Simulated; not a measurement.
# CsRb (Cmmm): cell relaxations under several functionals, by script

A script is to give cell relaxations under several functionals; the system is CsRb (Cmmm).

Computed with the Python package of the program. The levels of theory stand in the script.

### Step 1. Starting point

Symmetry: Cmmm, No. 65, orthorhombic system. Conventional cell: a = 6.076 Å, b = 8.506 Å, c = 8.390 Å, α = 90.00°, β = 90.00°, γ = 90.00°.

The script holds or builds the structure itself.

### Step 2. Script

Input file csrb.py:

```python
import warnings

import dft as az
import numpy as np

def edges_and_angles(cell):
    cell = np.asarray(cell)
    a, b, c = np.linalg.norm(cell, axis=1)
    cosines = cell[1] @ cell[2] / (b * c), cell[0] @ cell[2] / (a * c), cell[0] @ cell[1] / (a * b)
    return (a, b, c, *np.degrees(np.arccos(cosines)))

warnings.simplefilter('ignore', az.DeckWarning)

lattice = az.Lattice.of(
    (3.03786378, -4.25315263, 0.0),
    (3.03786378, 4.25315263, 0.0),
    (0.0, 0.0, 8.38994002),
)
sites = [
    ('Cs', (0.0, 0.0, 0.0)),
    ('Rb', (0.5, 0.5, 0.5)),
]
csrb = az.Crystal(lattice=lattice)
for symbol, position in sites:
    csrb = csrb.atom(symbol, position)

calc = csrb.calculation()
calc = calc.basis(24 * az.Ha)
calc = calc.kpoints(4, 4, 2)
calc = calc.occupations(az.OccupationsMethod.FERMI_DIRAC, width=200 * az.meV)
calc = calc.scf(max_iterations=100, self_checks='low')
calc = calc.relax(cell=True)

levels = [('lda', 'none'), ('blyp', 'd3bj'), ('pbesol', 'none')]
print('level            a       b       c    alpha   beta  gamma  V/atom  steps')
for name, dispersion in levels:
    seen = []
    run = calc.functional(name, dispersion=dispersion).session().plan()
    outcome = run.execute(on_event=lambda e: seen.append(e) if e['event'] == 'relax_step' else None)
    cell = outcome.lattice.cell_ang
    label = name if dispersion == 'none' else f'{name}+{dispersion}'
    print('{:13s} {:7.4f} {:7.4f} {:7.4f} {:6.2f} {:6.2f} {:6.2f}'.format(label, *edges_and_angles(cell)), f'{abs(np.linalg.det(cell)) / len(outcome.lattice.sites):7.3f} {len(seen):5d}')
```

### Step 3. The calls as engine input

The engine receives this input (first run):

```yaml
crystal:
  lattice:
    - [3.03786378, -4.25315263, 0.0]
    - [3.03786378, 4.25315263, 0.0]
    - [0.0, 0.0, 8.38994002]
  atoms:
    - { symbol: Cs, position: [0.0, 0.0, 0.0] }
    - { symbol: Rb, position: [0.5, 0.5, 0.5] }
basis:
  ecutwfc: 653.073269903712
kpoints:
  mp_grid:
    grid: [4, 4, 2]
hamiltonian:
  xc: lda
  dispersion: none
scf:
  max_iter: 100
  self_checks: low
  occupations:
    method: fermi_dirac
    width: 0.2
relax:
  cell: {}
```

### Step 4. Running it

The run is started by

```sh
> python csrb.py
```

The log of the run:

```text
level            a       b       c    alpha   beta  gamma  V/atom  steps
lda            4.8276  4.8276  7.7243  90.00  90.00 107.47  85.861     8
blyp+d3bj      4.9583  4.9583  7.8538  90.00  90.00 107.99  91.820     5
pbesol         5.0209  5.0209  7.9780  90.00  90.00 106.50  96.418     8
```

It took 75 s on 1 thread of Arm Neoverse V2, shared host; peak memory 0.63 GiB.

### Step 5. Inputs of later runs

The engine's inputs for the other runs:

Run 2, against run 1:

```diff
@@ -15,2 +15,2 @@
-  xc: lda
-  dispersion: none
+  xc: blyp
+  dispersion: d3bj
```

Run 3, against run 1:

```diff
@@ -15 +15 @@
-  xc: lda
+  xc: pbesol
```

### Step 6. What each run gave

The 3 runs, in the order started:

| run | functional | dispersion | energy (eV/atom) | final volume (Å³/atom) | pressure (GPa) | SCF cycles in all | CPU time (s) |
| --- | --- | --- | --- | --- | --- | --- | --- |
| 1 | lda | none | -4337.8834 | 85.86 | 0.01 | 43 | 25 |
| 2 | blyp | d3bj | -4484.8447 | 91.82 | 0.02 | 29 | 19 |
| 3 | pbesol | none | -4401.4651 | 96.42 | 0.02 | 44 | 30 |

Energies are free energies F = E - TS of the smeared occupations. Totals under unlike functionals or potentials can't be compared directly.

### Step 7. Path of the relaxation of run 1

The steps of the relaxation:

| step | E - E(step 1) (eV/cell) | largest force component (eV/Å) | pressure (GPa) | volume (Å³) |
| --- | --- | --- | --- | --- |
| 1 | 0.0000 | 0.0000 | -0.43 | 216.80 |
| 2 | -0.0091 | 0.0000 | -0.41 | 213.36 |
| 3 | -0.0622 | 0.0000 | -0.19 | 186.57 |
| 4 | -0.0701 | 0.0000 | 0.08 | 167.92 |
| 5 | -0.0714 | 0.0000 | -0.01 | 172.97 |
| 6 | -0.0714 | 0.0000 | 0.00 | 172.61 |
| 7 | -0.0717 | 0.0000 | 0.01 | 171.72 |
| 8 | -0.0716 | 0.0000 | 0.01 | 171.72 |

Step 1 is the start. Step 8 repeats the geometry before it on a plane-wave basis chosen anew for that cell, so its energy need not be comparable with the rows above.

Lengths and angles in the start's conventional setting:

|  | before | after | change |
| --- | --- | --- | --- |
| a (Å) | 6.076 | 5.712 | -6.0 % |
| b (Å) | 8.506 | 7.785 | -8.5 % |
| c (Å) | 8.390 | 7.724 | -7.9 % |
| volume (Å³/atom) | 108.40 | 85.86 | -20.8 % |
| shortest distance (Å) | 5.179 | 4.803 | -7.3 % |
| space group (0.01 Å) | Cmmm | Cmmm | same |

The run keeps the 8 symmetry operations of the start, so it could not have lowered the symmetry.

### Step 8. Path of the relaxation of run 3

Relaxation path:

| step | energy from step 1 (eV/cell) | largest force component (eV/Å) | pressure (GPa) | volume (Å³) |
| --- | --- | --- | --- | --- |
| 1 | 0.0000 | 0.0000 | -0.21 | 216.80 |
| 2 | -0.0021 | 0.0000 | -0.19 | 215.14 |
| 3 | -0.0158 | 0.0000 | 0.05 | 190.90 |
| 4 | -0.0163 | 0.0000 | 0.00 | 194.82 |
| 5 | -0.0164 | 0.0000 | 0.00 | 194.46 |
| 6 | -0.0166 | 0.0000 | 0.02 | 193.24 |
| 7 | -0.0168 | 0.0000 | 0.02 | 192.84 |
| 8 | -0.0168 | 0.0000 | 0.02 | 192.84 |

Step 1 is the start. Step 8 repeats the geometry before it on a plane-wave basis chosen anew for that cell, so its energy need not be comparable with the rows above.

Lengths and angles in the start's conventional setting:

|  | before | after | change |
| --- | --- | --- | --- |
| a (Å) | 6.076 | 6.008 | -1.1 % |
| b (Å) | 8.506 | 8.046 | -5.4 % |
| c (Å) | 8.390 | 7.978 | -4.9 % |
| volume (Å³/atom) | 108.40 | 96.42 | -11.1 % |
| shortest distance (Å) | 5.179 | 4.994 | -3.6 % |
| space group (0.01 Å) | Cmmm | Cmmm | same |

Forces and stress were held to the start's 8 operations: a distortion of lower symmetry was not tested.

### Step 9. Results

| quantity | value |
| --- | --- |
| runs compared | 3 |
| relaxed volume | 85.86 (lda) to 96.42 Å³/atom (pbesol) |

**Reading.** From smallest to largest: LDA (85.86 Å³ an atom, -20.8 % against the start), BLYP+D3BJ (91.82 Å³ an atom, -15.3 % against the start) and PBEsol (96.42 Å³ an atom, -11.1 % against the start). The spread is 12.3 % in volume. In run 1, the volume shrank by 20.8 % over 6 moves, and the space group stayed Cmmm. In run 3, over 6 moves the cell shrank by 11.1 % in volume, and the space group stayed Cmmm. What to keep in mind:
- Forces vanish by symmetry, so the ions can't move, and the end may be a saddle.
- BLYP and dispersion corrections can be off by several per cent in the lattices of metals, and by several GPa in the pressure at a fixed cell.
- The mesh is modest for a metal, so energies can be off by several to tens of meV an atom and pressures by half a GPa or more; differences at equal mesh fare better.
- These metals are very soft, so angles and axial ratios aren't settled by this mesh and stress tolerance.
- Edges and angles that the script prints are those of the cell as typed, here a primitive one.
- This cell is a computed structure, which may not be the phase found in nature.
